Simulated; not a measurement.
# NaSb2Au: what a guessed cell relaxes into

Aim: relax a trial structure of NaSb2Au and see where it ends.

Method: DFT PBE, scalar-relativistic, plane waves, PAW.

**1. The structure to begin with**

The structure is trigonal, space group P-3m1 (No. 164). Conventional cell: a = 3.943 Å, b = 3.943 Å, c = 6.739 Å, α = 90.00°, β = 90.00°, γ = 120.00°. Na (site symmetry -3m) is surrounded by 6 Sb at 2.94 Å and 2 Au at 3.37 Å. Around Sb (site symmetry 3m) lie 3 Au at 2.73 Å and 3 Na at 2.94 Å. Around Au (site symmetry -3m) lie 6 Sb at 2.73 Å.

As a file:

```
Na Sb Au
1.0
     3.94341    0.00000    0.00000
    -1.97170    3.41509    0.00000
     0.00000    0.00000    6.73885
Na Sb Au
1 2 1
Direct
  0.00000 0.00000 0.50000
  0.66667 0.33333 0.77636
  0.33333 0.66667 0.22364
  0.00000 0.00000 0.00000
```

The cell is invented: species swapped into a database cell of LiCrS2 (P-3m1, No. 164), with Na on the Li sites, Au on the Cr sites and Sb on the S sites. Lengths come from tabulated atomic sizes and are only a guess.

**2. A first look at the guess**

input.yaml reads:

```yaml
crystal:
  lattice:
    - [3.94340959, 0.0, 0.0]
    - [-1.9717048, 3.41509288, 0.0]
    - [0.0, 0.0, 6.73885196]
  atoms:
    - { symbol: Na, position: [0.0, 0.0, 0.5] }
    - { symbol: Sb, position: [0.66666667, 0.33333333, 0.77636456] }
    - { symbol: Sb, position: [0.33333333, 0.66666667, 0.22363544] }
    - { symbol: Au, position: [0.0, 0.0, 0.0] }
basis:
  ecutwfc: 420
kpoints:
  mp_grid: { grid: [6, 6, 4] }
hamiltonian:
  xc: pbe
scf:
  occupations: { method: gaussian, width: 0.1 }
  lower_state_search: "off"
output:
  forces: true
  stress: true
  eigenvalues: true
```

Command:

```bash
> dft run input.yaml --threads 1 --pin off --max-ram 2048MiB --backend cpu --events-out ev --progress --plain --runs-dir out
```

The log of the run, cut to the lines that bear on the results:

```text
[...]
SCF converged after 8 iterations
Free energy (F): -27604.577716 eV
[...]
E sigma→0 (E₀):  -27604.571803 eV
Entropy (-TS):   -0.011826 eV (-2.957 meV/atom)
Fermi energy:    12.029462 eV
[...]
--- Forces (eV/Å), atoms counted from 1 ---
  atom   1  Na     0.00000000    -0.00000000     0.00000000
  atom   2  Sb    -0.00000000    -0.00000000     0.41137285
  atom   3  Sb     0.00000000     0.00000000    -0.41137285
  atom   4  Au    -0.00000000     0.00000000     0.00000000
[...]
--- Stress (GPa, compression-positive) ---
       10.998282      -0.000000       0.000000
        0.000000      10.998282       0.000000
        0.000000       0.000000       9.364302
  P = ⅓ Tr σ = 10.4536 GPa (104.536 kbar)
--- Band table (eV; the first three rows and the last of 24) ---
[...]
```

Wall time 5.4 s (1 thread of Arm Neoverse V1, shared host); peak memory 0.37 GiB.

From the probe: pressure 10.5 GPa, largest force 0.41 eV/Å, gap on this mesh none (metal). A guess like this is first relaxed loosely on the coarse mesh.

**3. Coarse relaxation**

Edit input.yaml of step 2 so:

```diff
@@ -23 +23,6 @@
   eigenvalues: true
+relax:
+  adjacent_minimum: "off"
+  f_tol: 0.04
+  max_steps: 70
+  cell: { stress_tol: 0.4 }
```

Command:

```bash
> dft run input.yaml --threads 1 --pin off --max-ram 2048MiB --backend cpu --events-out ev --progress --plain --runs-dir out
```

The log of the run:

```text
Warning: RAYON_NUM_THREADS=1 ignored (pool sized by the plan → 1); use --threads N
Engine: dft, aarch64-unknown-linux-gnu
Pseudopotentials: kind: paw
Pseudopotential: Na, paw, valence charge 9, recommended cutoff 420 eV (normal), Na.paw
Pseudopotential: Sb, paw, valence charge 15, recommended cutoff 420 eV (normal), Sb.paw
Pseudopotential: Au, paw, valence charge 19, recommended cutoff 420 eV (normal), Au.paw
Functional definition: PBE
  parameter kappa = 0.804
  parameter beta = 0.06672455060314922
  exchange = pbe_x(kappa = kappa, mu = beta*pi^2/3)
  correlation = pbe_c(beta = beta)
Crystal: 4 atoms, lattice volume = 90.753 Å³
Basis set: ecut = 420 eV, 1787 PW (Γ), exchange–correlation on 54×54×96 points (8 copies of the dense FFT grid, shifted against one another)
Bands: 35, of which v1, the nominal top of the filled ones, is band 29 counted from 1 (28 counted from 0)
Symmetry: 12 space group operations
Space group: P-3m1 (ITA 164), of the structure as read, at distance tolerance 4.5e-5 Å
k-points: 24 of 144
Non-local potential: Na, projectors of the file, l = 0: 3, l = 1: 2, l = 2: 1
Non-local potential: Sb, projectors of the file, l = 0: 2, l = 1: 2, l = 2: 2, l = 3: 2
Non-local potential: Au, projectors of the file, l = 0: 3, l = 1: 2, l = 2: 2, l = 3: 1
PAW form: soft (Blöchl's): semilocal exchange-correlation on the pseudo side does not see the compensation charge
PAW one-centre angular grid: Na, 110 points (default); XC on 64 Gauss nodes
PAW one-centre angular grid: Sb, 590 points (default); XC on 64 Gauss nodes
PAW one-centre angular grid: Au, 590 points (default); XC on 64 Gauss nodes
Initial density: superposition of atomic densities (neutral atoms: chi_scale 0, normalization atom), corrected by the library's trained network
Initial wavefunctions: pseudopotential atomic-orbital guess
Functional: x = pbe(κ = 0.804, μ = 0.2195149727645171), c = pbe(β = 0.06672455060314922)
SCF iter   1: F=—  HF=-27604.577186 eV  |F-HF|=—  |Δ(HF+E_count)|=         —  Δρ=2.09e-3  dr2=4.74e-3  ethr=1.77e-3  ⟨swp⟩=6.7  Hψ=3502  notcnv=0
preconditioner: auto → Kerker (q_TF=auto, 2.532 Å⁻¹)  [metal: Δε(μ)=0.053 eV  Ē_g=9.061 eV  σ=0.100 eV  W_gap=0.29  n_scr=22 (ndim 8)  ℏωp=18.3 eV  f_vac=0.000  D(μ)=2.24/eV (n_scr^D=22)]
SCF iter   2: F=—  HF=-27604.577856 eV  |F-HF|=—  |Δ(HF+E_count)|=   6.70e-4  Δρ=1.27e-3  dr2=2.08e-3  ethr=8.17e-6  ⟨swp⟩=2.0  Hψ=1281  notcnv=0
SCF iter   3: F=—  HF=-27604.577759 eV  |F-HF|=—  |Δ(HF+E_count)|=   9.64e-5  Δρ=3.31e-4  dr2=2.64e-4  ethr=3.59e-6  ⟨swp⟩=2.0  Hψ=1067  notcnv=0
SCF iter   4: F=—  HF=-27604.577735 eV  |F-HF|=—  |Δ(HF+E_count)|=   2.40e-5  Δρ=1.82e-4  dr2=8.26e-5  ethr=4.56e-7  ⟨swp⟩=2.1  Hψ=951  notcnv=0
SCF iter   5: F=—  HF=-27604.577718 eV  |F-HF|=—  |Δ(HF+E_count)|=   1.66e-5  Δρ=8.29e-5  dr2=2.23e-5  ethr=1.42e-7  ⟨swp⟩=1.9  Hψ=853  notcnv=0
SCF iter   6: F=—  HF=-27604.577716 eV  |F-HF|=—  |Δ(HF+E_count)|=   2.32e-6  Δρ=2.07e-5  dr2=1.27e-6  ethr=3.85e-8  ⟨swp⟩=2.0  Hψ=904  notcnv=0
SCF iter   7: F=—  HF=-27604.577716 eV  |F-HF|=—  |Δ(HF+E_count)|=   1.85e-7  Δρ=9.83e-6  dr2=4.13e-7  ethr=2.18e-9  ⟨swp⟩=2.0  Hψ=1028  notcnv=0
SCF iter   8: F=-27604.577716 eV  HF=-27604.577716 eV  |F-HF|=2.62e-8  |Δ(HF+E_count)|=   7.46e-8  Δρ=3.44e-6  dr2=3.58e-8  ethr=1.72e-10  ⟨swp⟩=6.9  Hψ=3414  notcnv=0
SCF 1 converged in 8 iterations: F = -27604.577716 eV  dr2 = 3.58e-8
relax step   1: F+E_penalty+E_count = -27604.57771586 eV  Δ(F+E_penalty+E_count) = +0.000e0 eV  max|allowed force component| = 4.114e-1 eV/Å  Δτ_max = 0.0000 Å  P = +10.454 GPa  Ω = 90.753 Å³  (8 SCF iters, dr2 threshold 1.00e-7 eV, accepted)
Crystal: 4 atoms, lattice volume = 103.217 Å³
Basis set: ecut = 420 eV, 1991 PW (Γ), exchange–correlation on 54×54×96 points (8 copies of the dense FFT grid, shifted against one another)
Initial density: handed on by an earlier stage of this run
Initial wavefunctions: those handed on with the density
iter 1 solved again at ethr=2.14e-3 eV; its pass at ethr=3.10e-3 eV (dr2=1.24e0 eV) is discarded
SCF iter   1: F=—  HF=-27605.345829 eV  |F-HF|=—  |Δ(HF+E_count)|=         —  Δρ=1.68e-2  dr2=1.24e0  ethr=2.14e-3  ⟨swp⟩=1.0  Hψ=4895  notcnv=0
preconditioner: auto → Kerker (q_TF=auto, 2.478 Å⁻¹)  [metal: Δε(μ)=0.011 eV  Ē_g=8.793 eV  σ=0.100 eV  W_gap=0.06  n_scr=22 (ndim 8)  ℏωp=17.1 eV  f_vac=0.009  D(μ)=3.11/eV (n_scr^D=22)]
SCF iter   2: F=—  HF=-27605.179857 eV  |F-HF|=—  |Δ(HF+E_count)|=   1.66e-1  Δρ=7.83e-3  dr2=4.29e-1  ethr=2.14e-3  ⟨swp⟩=2.0  Hψ=982  notcnv=0
SCF iter   3: F=—  HF=-27605.111757 eV  |F-HF|=—  |Δ(HF+E_count)|=   6.81e-2  Δρ=3.14e-3  dr2=8.67e-2  ethr=7.40e-4  ⟨swp⟩=2.2  Hψ=1139  notcnv=0  defer=28
SCF iter   4: F=—  HF=-27605.092666 eV  |F-HF|=—  |Δ(HF+E_count)|=   1.91e-2  Δρ=1.30e-3  dr2=8.37e-3  ethr=1.50e-4  ⟨swp⟩=2.0  Hψ=991  notcnv=0  defer=28
SCF iter   5: F=—  HF=-27605.090911 eV  |F-HF|=—  |Δ(HF+E_count)|=   1.76e-3  Δρ=5.12e-4  dr2=3.99e-4  ethr=1.44e-5  ⟨swp⟩=2.0  Hψ=942  notcnv=0  defer=28
SCF iter   6: F=—  HF=-27605.090901 eV  |F-HF|=—  |Δ(HF+E_count)|=   1.03e-5  Δρ=2.64e-4  dr2=4.86e-5  ethr=6.88e-7  ⟨swp⟩=2.0  Hψ=1434  notcnv=0  defer=32
SCF iter   7: F=—  HF=-27605.090894 eV  |F-HF|=—  |Δ(HF+E_count)|=   6.81e-6  Δρ=7.02e-5  dr2=6.47e-6  ethr=8.39e-8  ⟨swp⟩=2.0  Hψ=1399  notcnv=0  defer=32
SCF iter   8: F=—  HF=-27605.090896 eV  |F-HF|=—  |Δ(HF+E_count)|=   2.48e-6  Δρ=2.11e-5  dr2=7.69e-7  ethr=1.12e-8  ⟨swp⟩=2.0  Hψ=1131  notcnv=0  defer=32
SCF iter   9: F=-27605.090897 eV  HF=-27605.090897 eV  |F-HF|=7.24e-10  |Δ(HF+E_count)|=   1.50e-7  Δρ=8.29e-6  dr2=9.88e-8  ethr=6.90e-10  ⟨swp⟩=10.8  Hψ=3523  notcnv=0
SCF 2 converged in 9 iterations: F = -27605.090897 eV  dr2 = 9.88e-8
relax step   2: F+E_penalty+E_count = -27605.09089662 eV  Δ(F+E_penalty+E_count) = -5.132e-1 eV  max|allowed force component| = 7.004e-1 eV/Å  Δτ_max = 0.0722 Å  P = +1.445 GPa  Ω = 103.217 Å³  energy of the carried Pulay correction = -3.036e-3 eV  (9 SCF iters, dr2 threshold 4.00e-7 eV, accepted)
Crystal: 4 atoms, lattice volume = 109.805 Å³
Basis set: ecut = 420 eV, 2165 PW (Γ), exchange–correlation on 54×54×96 points (8 copies of the dense FFT grid, shifted against one another)
iter 1 solved again at ethr=5.70e-4 eV; its pass at ethr=3.10e-3 eV (dr2=3.31e-1 eV) is discarded
SCF iter   1: F=—  HF=-27605.377459 eV  |F-HF|=—  |Δ(HF+E_count)|=         —  Δρ=1.11e-2  dr2=3.35e-1  ethr=5.70e-4  ⟨swp⟩=1.0  Hψ=4821  notcnv=0
preconditioner: auto → LDOS  [metal: Δε(μ)=0.011 eV  Ē_g=8.508 eV  σ=0.100 eV  W_gap=0.06  n_scr=22 (ndim 8)  ℏωp=16.6 eV  f_vac=0.041  D(μ)=3.89/eV (n_scr^D=34)  β→1.0]
SCF iter   2: F=—  HF=-27605.321849 eV  |F-HF|=—  |Δ(HF+E_count)|=   5.56e-2  Δρ=6.72e-3  dr2=5.75e-2  ethr=5.70e-4  ⟨swp⟩=2.9  Hψ=1648  notcnv=0
SCF iter   3: F=—  HF=-27605.311792 eV  |F-HF|=—  |Δ(HF+E_count)|=   1.01e-2  Δρ=3.53e-3  dr2=3.60e-2  ethr=9.92e-5  ⟨swp⟩=2.0  Hψ=1713  notcnv=0  defer=21
SCF iter   4: F=—  HF=-27605.302999 eV  |F-HF|=—  |Δ(HF+E_count)|=   8.79e-3  Δρ=6.70e-4  dr2=9.03e-4  ethr=6.21e-5  ⟨swp⟩=2.0  Hψ=1439  notcnv=0  defer=21
SCF iter   5: F=—  HF=-27605.303114 eV  |F-HF|=—  |Δ(HF+E_count)|=   1.15e-4  Δρ=2.71e-4  dr2=1.36e-4  ethr=1.56e-6  ⟨swp⟩=2.1  Hψ=1146  notcnv=0  defer=21
SCF iter   6: F=—  HF=-27605.303089 eV  |F-HF|=—  |Δ(HF+E_count)|=   2.47e-5  Δρ=1.23e-4  dr2=2.54e-5  ethr=2.35e-7  ⟨swp⟩=2.0  Hψ=1416  notcnv=0  defer=19
SCF iter   7: F=—  HF=-27605.303087 eV  |F-HF|=—  |Δ(HF+E_count)|=   2.14e-6  Δρ=2.91e-5  dr2=7.77e-7  ethr=4.37e-8  ⟨swp⟩=2.0  Hψ=1411  notcnv=0  defer=19
SCF iter   8: F=-27605.303087 eV  HF=-27605.303087 eV  |F-HF|=1.81e-8  |Δ(HF+E_count)|=   3.67e-8  Δρ=1.01e-5  dr2=5.51e-8  ethr=6.90e-10  ⟨swp⟩=9.8  Hψ=3838  notcnv=0
SCF 3 converged in 8 iterations: F = -27605.303087 eV  dr2 = 5.51e-8
relax step   3: F+E_penalty+E_count = -27605.30308679 eV  Δ(F+E_penalty+E_count) = -2.122e-1 eV  max|allowed force component| = 4.032e-2 eV/Å  Δτ_max = 0.1625 Å  P = +0.608 GPa  Ω = 109.805 Å³  energy of the carried Pulay correction = -4.489e-3 eV  (8 SCF iters, dr2 threshold 4.00e-7 eV, accepted)
[... 12 lines left out ...]
relax step   4: F+E_penalty+E_count = -27605.31039384 eV  Δ(F+E_penalty+E_count) = -7.307e-3 eV  max|allowed force component| = 2.298e-2 eV/Å  Δτ_max = 0.0252 Å  P = +0.091 GPa  Ω = 111.629 Å³  energy of the carried Pulay correction = -4.875e-3 eV  (7 SCF iters, dr2 threshold 4.00e-7 eV, accepted)
[... 12 lines left out ...]
relax step   5: F+E_penalty+E_count = -27605.31923106 eV  Δ(F+E_penalty+E_count) = -8.837e-3 eV  max|allowed force component| = 2.331e-2 eV/Å  Δτ_max = 0.0000 Å  P = +0.241 GPa  Ω = 111.629 Å³  stress off target by 4.07e-1 GPa  SCF on the basis re-selected at this cell (its energy is not comparable with the rows above)  (7 SCF iters)
[... 12 lines left out ...]
relax step   6: F+E_penalty+E_count = -27605.32378875 eV  Δ(F+E_penalty+E_count) = -4.558e-3 eV  max|allowed force component| = 2.012e-3 eV/Å  Δτ_max = 0.0243 Å  P = -0.050 GPa  Ω = 113.023 Å³  energy of the carried Pulay correction = -2.843e-4 eV  (6 SCF iters, dr2 threshold 4.00e-7 eV, accepted)
[... 12 lines left out ...]
relax step   7: F+E_penalty+E_count = -27605.32470572 eV  Δ(F+E_penalty+E_count) = -9.170e-4 eV  max|allowed force component| = 2.709e-2 eV/Å  Δτ_max = 0.0090 Å  P = -0.138 GPa  Ω = 113.338 Å³  energy of the carried Pulay correction = -3.564e-4 eV  (7 SCF iters, accepted)
iter 1 solved again at ethr=4.57e-7 eV; its pass at ethr=3.10e-3 eV (dr2=2.65e-4 eV) is discarded
SCF iter   1: F=—  HF=-27605.324245 eV  |F-HF|=—  |Δ(HF+E_count)|=         —  Δρ=1.79e-4  dr2=9.82e-7  ethr=4.57e-7  ⟨swp⟩=3.0  Hψ=5487  notcnv=0
preconditioner: auto → LDOS  [insulator: Δε(μ)=0.106 eV  Ē_g=8.186 eV  σ=0.100 eV  W_gap=0.55  n_scr=22 (ndim 8)  ℏωp=16.4 eV  f_vac=0.073  D(μ)=2.30/eV (n_scr^D=22)  ε∞_Penn≈5.0  β→1.0]
SCF iter   2: F=—  HF=-27605.325023 eV  |F-HF|=—  |Δ(HF+E_count)|=   7.78e-4  Δρ=8.65e-6  dr2=6.75e-8  ethr=1.69e-9  ⟨swp⟩=2.2  Hψ=1551  notcnv=0
SCF iter   3: F=—  HF=-27605.325023 eV  |F-HF|=—  |Δ(HF+E_count)|=   1.84e-9  Δρ=4.13e-6  dr2=1.69e-8  ethr=1.16e-10  ⟨swp⟩=2.0  Hψ=1533  notcnv=0
SCF iter   4: F=-27605.325023 eV  HF=-27605.325023 eV  |F-HF|=1.31e-9  |Δ(HF+E_count)|=   4.96e-9  Δρ=8.06e-7  dr2=1.87e-9  ethr=4.41e-12  ⟨swp⟩=4.4  Hψ=3655  notcnv=0
SCF 8 converged in 4 iterations: F = -27605.325023 eV  dr2 = 1.87e-9
relax step   8: F+E_penalty+E_count = -27605.32502273 eV  Δ(F+E_penalty+E_count) = -3.170e-4 eV  max|allowed force component| = 2.695e-2 eV/Å  Δτ_max = 0.0000 Å  P = -0.144 GPa  Ω = 113.338 Å³  stress off target by 1.95e-1 GPa  SCF on the basis re-selected at this cell (its energy is not comparable with the rows above)  (4 SCF iters)
basis re-selected at this cell: Δ(F+E_penalty+E_count) = -3.170e-4 eV, ΔP = -0.005 GPa vs the last step (what re-selecting the basis moved, of the pressure what is left beyond the Pulay correction that the steps carried, after the strain that the cell walked since its last selection, with what the two solves' SCF thresholds leave and, on support functions, any second-order correction that the steps lacked; it is no measure of the basis error at this ecutwfc). This SCF's stress stands 1.95e-1 GPa from its target on what of the cell is left free (relax.cell.stress_tol is 4.00e-1 GPa) and its largest allowed force component is 2.69e-2 eV/Å (relax.f_tol is 4.00e-2 eV/Å): within both
SCF converged after 4 iterations
Free energy (F): -27605.325023 eV
Harris-Foulkes:  -27605.325023 eV  (|F-HF|=1.31e-9)
Internal energy: -27605.313544 eV  (E = F + TS)
E sigma→0 (E₀):  -27605.319283 eV
Entropy (-TS):   -0.011479 eV (-2.870 meV/atom)
Fermi energy:    9.059727 eV
--- Per-component energies (eV) ---
  E_band       = -990.768143
  E_kinetic    = 1137.207738
  E_local      = -8279.046346  (includes V_loc(G=0)·N_el)
  E_nonlocal   = 911.257090
  E_hartree    = 3573.284422
  E_xc         = -543.769286
  E_vxc        = -517.704048  (∫ρ·V_xc dr)
  E_paw        = -19119.513222  (= ΣΔE_a)
  E_vpaw       = -1389.055151  (= ΣTr[D̂ρ^β])
  E_aug_tail   = 0.001376  (compensation charges beyond the density's cutoff)
  E_ewald      = -5284.735315
  E_smearing   = -0.011479  (= −TS)
  E_closure    = 0.000000  (closes the sum)
  Σ components = -27605.325023   (vs F -27605.325023, Δ=0.00e0)
--- Forces (eV/Å), atoms counted from 1 ---
  atom   1  Na     0.00000000     0.00000000     0.00000000
  atom   2  Sb    -0.00000000     0.00000000    -0.02694595
  atom   3  Sb     0.00000000    -0.00000000     0.02694595
  atom   4  Au     0.00000000     0.00000000     0.00000000
  max |Σ_I F_I| component: 4.73e-30 eV/Å
--- Stress (GPa, compression-positive) ---
       -0.117856       0.000000      -0.000000
        0.000000      -0.117856       0.000000
       -0.000000       0.000000      -0.195190
  P = ⅓ Tr σ = -0.1436 GPa (-1.436 kbar)
--- Band table (eV; the first three rows and the last of 24) ---
  k-point 0: bands = ["-97.6590", "-49.1022", "-49.1022", "-48.9932", "-43.7491", "-20.2643", "-20.2643", "-20.2551", "-20.2551", "-20.2497", "-20.2468", "-20.2468", "-20.2399", "-20.2297", "-20.2297", "-15.6725", "-15.6725", "-15.6582", "-2.5811", "0.2449", "2.9000", "2.9000", "3.3297", "3.9622", "3.9622", "5.8267", "8.9443", "8.9443", "9.4490", "10.1485", "10.1485", "10.8933", "12.4090", "13.9608", "13.9608"]
  k-point 1: bands = ["-97.6590", "-49.1022", "-49.1022", "-48.9932", "-43.7491", "-20.2643", "-20.2643", "-20.2551", "-20.2551", "-20.2498", "-20.2468", "-20.2468", "-20.2398", "-20.2296", "-20.2296", "-15.6725", "-15.6725", "-15.6584", "-2.5463", "0.0999", "2.9013", "2.9013", "3.4719", "3.9620", "3.9620", "6.1648", "8.6441", "8.9120", "8.9120", "10.2234", "10.2234", "11.3167", "12.2731", "13.7378", "13.7378"]
  k-point 2: bands = ["-97.6590", "-49.1022", "-49.1022", "-48.9932", "-43.7491", "-20.2642", "-20.2642", "-20.2552", "-20.2552", "-20.2498", "-20.2467", "-20.2467", "-20.2396", "-20.2296", "-20.2296", "-15.6725", "-15.6725", "-15.6585", "-2.5094", "-0.0362", "2.9027", "2.9027", "3.5941", "3.9618", "3.9618", "6.8675", "7.6240", "8.8820", "8.8820", "10.2991", "10.2991", "11.8379", "11.9444", "13.5442", "13.5442"]
  k-point 23: bands = ["-97.6590", "-49.1025", "-49.1025", "-48.9931", "-43.7490", "-20.2679", "-20.2533", "-20.2533", "-20.2514", "-20.2497", "-20.2497", "-20.2448", "-20.2367", "-20.2367", "-20.2301", "-15.6762", "-15.6762", "-15.6570", "-0.5680", "-0.5680", "3.0726", "3.4305", "3.4305", "4.0233", "4.0233", "4.0398", "6.2684", "6.2684", "6.6645", "10.2780", "10.2780", "13.0397", "13.1050", "13.1050", "13.9452"]
--- Relaxed structure (6 steps of the walk, 6 accepted, 2 SCFs on fresh bases) ---
  F+E_penalty+E_count = -27605.32502273 eV   max|allowed force component| = 2.695e-2 eV/Å   (the final SCF, on the basis selected at the relaxed cell)
  cell:  # Å, volume = 113.3380 Å³
    - [4.3965106206209725, 3.218441376197318e-9, 9.013448758888584e-33]
    - [-2.1982553130977385, 3.80748988385663, 4.470032548327227e-33]
    - [1.540298957532383e-32, 1.7713438011622412e-32, 6.770625606139133]
  atoms:
    - { symbol: Na, position: [4.7722283077614204e-35, -1.8945080371286863e-34, 0.5] }
    - { symbol: Sb, position: [0.6666666666666666, 0.33333333333333337, 0.8198603105220035] }
    - { symbol: Sb, position: [0.33333333333333337, 0.6666666666666667, 0.1801396894779966] }
    - { symbol: Au, position: [-1.7713328954687083e-34, -2.7286790157395965e-34, 1.0296848699295702e-18] }
```

It took 56 s on 1 thread of Arm Neoverse V1, shared host; peak memory 0.41 GiB.

Step by step:

```csv
step,E - E(step 1) (eV/cell),largest force component (eV/Å),pressure (GPa),volume (Å³)
1,0.0000,0.4114,10.45,90.75
2,-0.5132,0.7004,1.45,103.22
3,-0.7254,0.0403,0.61,109.81
4,-0.7327,0.0230,0.09,111.63
5,-0.7415,0.0233,0.24,111.63
6,-0.7461,0.0020,-0.05,113.02
7,-0.7470,0.0271,-0.14,113.34
8,-0.7473,0.0269,-0.14,113.34
```

Step 1 is the start. Steps 5, 8 each repeat the geometry before them on a plane-wave basis chosen anew, so the energy can jump there without any move.

|  | before | after | change |
| --- | --- | --- | --- |
| a (Å) | 3.943 | 4.397 | +11.5 % |
| b (Å) | 3.943 | 4.397 | +11.5 % |
| c (Å) | 6.739 | 6.771 | +0.5 % |
| volume (Å³/atom) | 22.69 | 28.33 | +24.9 % |
| shortest distance (Å) | 2.730 | 2.816 | +3.1 % |
| space group (0.01 Å) | P-3m1 | P-3m1 | same |

Forces and stress were held to the start's 12 operations: a distortion of lower symmetry was not tested.

(Continued in part 2 of 2.)
